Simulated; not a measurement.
# NiWO4: the cost of one run


## 1. The starting structure

The structure is monoclinic, space group P2/c (No. 13). Conventional cell: a = 4.599 Å, b = 5.661 Å, c = 4.907 Å, α = 90.00°, β = 90.03°, γ = 90.00°. Ni (site symmetry 2) has 6 O at 1.99 to 2.07 Å as nearest neighbours. Around W (site symmetry 2) lie 6 O at 1.80 to 2.11 Å. O (site symmetry 1) is surrounded by 2 W at 1.96 to 2.11 Å and 1 Ni at 1.99 Å. O (site symmetry 1) has 1 W at 1.80 Å and 2 Ni at 2.06 to 2.07 Å as nearest neighbours.

Structure file:

```
Ni W O
1.0
     4.59920    0.00000    0.00000
     0.00000    5.66060    0.00000
    -0.00257    0.00000    4.90680
Ni W O
2 2 8
Cartesian
  2.2990 3.7451 1.2267
  2.2977 1.9155 3.6801
  -0.0006 1.0110 1.2267
  -0.0019 4.6496 3.6801
  1.0283 0.6255 4.5162
  3.5670 0.6255 2.8440
  3.5683 5.0351 0.3906
  1.0296 5.0351 2.0628
  1.2150 2.1352 1.9397
  3.3829 2.1352 0.5137
  3.3816 3.5254 2.9671
  1.2137 3.5254 4.3931
```

Starting moments: Ni 2.00 μB.

## 2. First run, at the start cell

Input file input.yaml:

```yaml
crystal:
  lattice:
    - [4.5992, 0.0, 0.0]
    - [0.0, 5.6606, 0.0]
    - [-0.0025691944, 0.0, 4.9067993274]
  atoms:
    - { symbol: Ni, position: [0.5, 0.6616, 0.25], spin: 2.0 }
    - { symbol: Ni, position: [0.5, 0.3384, 0.75], spin: 2.0 }
    - { symbol: W, position: [0.0, 0.1786, 0.25] }
    - { symbol: W, position: [0.0, 0.8214, 0.75] }
    - { symbol: O, position: [0.2241, 0.1105, 0.9204] }
    - { symbol: O, position: [0.7759, 0.1105, 0.5796] }
    - { symbol: O, position: [0.7759, 0.8895, 0.0796] }
    - { symbol: O, position: [0.2241, 0.8895, 0.4204] }
    - { symbol: O, position: [0.2644, 0.3772, 0.3953] }
    - { symbol: O, position: [0.7356, 0.3772, 0.1047] }
    - { symbol: O, position: [0.7356, 0.6228, 0.6047] }
    - { symbol: O, position: [0.2644, 0.6228, 0.8953] }
basis:
  ecutwfc: 420
  ecutrho_ratio: 4
kpoints:
  mp_grid: { grid: [4, 4, 4] }
hamiltonian:
  xc: pbe
scf:
  occupations: { method: gaussian, width: 0.05 }
output:
  forces: true
  stress: true
  eigenvalues: true
  populations: true
magnetization:
  spin_polarized: true
relax:
  f_tol: 0.03
  max_steps: 60
  cell: { stress_tol: 0.3 }
```

Command:

```
$ dft run input.yaml --threads 8 --pin off --max-ram 22528MiB --backend cpu --events-out ev --progress --plain --runs-dir out
```

What time and memory should one allow on 8 threads of Intel Xeon at 2.10GHz (Emerald Rapids), shared host?

About 1.9 min, with a peak of 1.1 GiB.
